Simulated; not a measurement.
# CHGeO (doublet): correlated methods under varied settings, part 3 of 3

Gaussian basis; the settings change from run to run. Earlier steps stand in the parts before.

### Step 8. HF/def2-SVP

File in.yaml:

```yaml
crystal:
  periodic: [false, false, false]
  atoms:
    - {symbol: C, position_ang: [0.000000, -1.033092, 1.493061]}
    - {symbol: Ge, position_ang: [0.000000, 0.334803, 0.081537]}
    - {symbol: O, position_ang: [0.000000, -0.729085, -1.353363]}
    - {symbol: H, position_ang: [0.000000, -0.245076, -2.185226]}
basis:
  gaussian: {orbitals: def2-SVP}
magnetization: {spin_polarized: false, initial_magnetization: 1}
hamiltonian: {xc: hf}
output: {forces: true, orbitals: {seedname: orbitals}}
```

On the command line:

```
dft run in.yaml --threads 1 --pin off --events-out ev --progress --plain --max-ram 2393MiB
```

Standard output, shortened:

```text
Functional definition: HF
  name "HF"
  cite "Fock, Z. Phys. 61, 126 (1930) doi:10.1007/BF01340294"
  parent pbe
[...]
641 factors; integrals over basis functions are off by at most 5.7e-4 eV
[...]
mean field -59542.42932480 eV, -2188.1439183781 hartree, gradient 1.3e-5 eV, S^2 0.750000; 6 other end points of the search recorded, 0 dependent functions left out
[...]
Total energy: -59542.42932480 eV, -2188.1439183781 hartree
Atom 0 at     0.000000    -1.033092     1.493061 Å, force     0.000000    -0.453099     0.217828 eV/Å
Atom 1 at     0.000000     0.334803     0.081537 Å, force    -0.000000     0.301356    -0.677178 eV/Å
Atom 2 at     0.000000    -0.729085    -1.353363 Å, force     0.000000     0.704320    -0.344420 eV/Å
Atom 3 at     0.000000    -0.245076    -2.185226 Å, force    -0.000000    -0.552577     0.803770 eV/Å
Dipole moment:     0.000000     0.421937    -0.395162 e Å
```

It took 8 s on 1 thread of Arm Neoverse N1, shared host.

### Step 9. BCCD(T) on ROHF/cc-pVDZ

in.yaml, as its differences from that of step 8:

```diff
@@ -8,5 +8,5 @@
 basis:
-  gaussian: {orbitals: def2-SVP}
+  gaussian: {orbitals: cc-pVDZ}
 magnetization: {spin_polarized: false, initial_magnetization: 1}
-hamiltonian: {xc: hf}
-output: {forces: true, orbitals: {seedname: orbitals}}
+correlation: {method: bccd_t, electrons: outside_noble_gas}
+accuracy: high
```

Launched as before.

Standard output, shortened:

```text
Functional definition: HF
  name "HF"
  cite "Fock, Z. Phys. 61, 126 (1930) doi:10.1007/BF01340294"
  parent pbe
[...]
1263 factors; integrals over basis functions are off by at most 4.4e-9 eV
[...]
mean field -59551.56217632 eV, -2188.4795444810 hartree, gradient 1.1e-8 eV, S^2 0.750000; 16 other end points of the search recorded, 0 dependent functions left out
[...]
reference -59551.56217632 eV, -2188.4795444810 hartree; 8, 7 occupied and 36, 37 virtual orbitals, 1263 factors
second order -9.16811133 eV of doubles, -0.05497758 eV of singles
cycle   1  -10.23973552 eV  change    4.1e-2 eV  update   2.2e-2
[...]
cycle  58  -10.23570634 eV  change   2.9e-10 eV  update   1.3e-9
perturbative correction -0.37463014 eV, -0.0137674037 hartree
Total energy: -59562.17251280 eV, -2188.8694671548 hartree
```

Run time: 1.7 min. Hardware: 1 thread of Arm Neoverse N1, shared host; peak memory 0.29 GiB.

From the report: correlation -10.6103 eV; largest double amplitude 0.09.

### Step 10. All runs side by side

 † marks a result that the program doubts.

| level | correlated | functions | energy (eV) | time |
| --- | --- | --- | --- | --- |
| CCSD(T) on UHF/cc-pVDZ † | outside noble gas | 60 | -59562.3686 | 2.4 min |
| CCSD on UHF/cc-pVDZ † | outside noble gas | 60 | -59562.0197 | 2.5 min |
| MP2 on UHF/STO-3G (relativity set) † | outside noble gas | 29 | -59329.3436 | 5.5 s |
| BCCD/STO-3G (on PBE0 orbitals) † | all | 29 | -58871.9594 | 23 s |
| HF/6-31G* |  | 67 | -59544.8180 | 21 s |
| MRCISD+Q(15,9)/STO-3G (mean of several states) | outside noble gas | 29 | -58870.8419 | 44 s |
| HF/def2-SVP |  | 65 | -59542.4293 | 8 s |
| BCCD(T) on ROHF/cc-pVDZ | outside noble gas | 60 | -59562.1725 | 1.7 min |

### Step 11. Outcome

What follows sums up all 3 parts.

| quantity | value |
| --- | --- |
| runs | 8 |
| quickest | MP2 on UHF/STO-3G (relativity set) †, 5.5 s |
| slowest | CCSD on UHF/cc-pVDZ †, 2.5 min |

**Reading.** Total energies in different bases, with other cores or another treatment of relativity can't be set against each other. CCSD on UHF/cc-pVDZ † took 27 times as long as MP2 on UHF/STO-3G (relativity set) †; the jobs differ in more than the method.
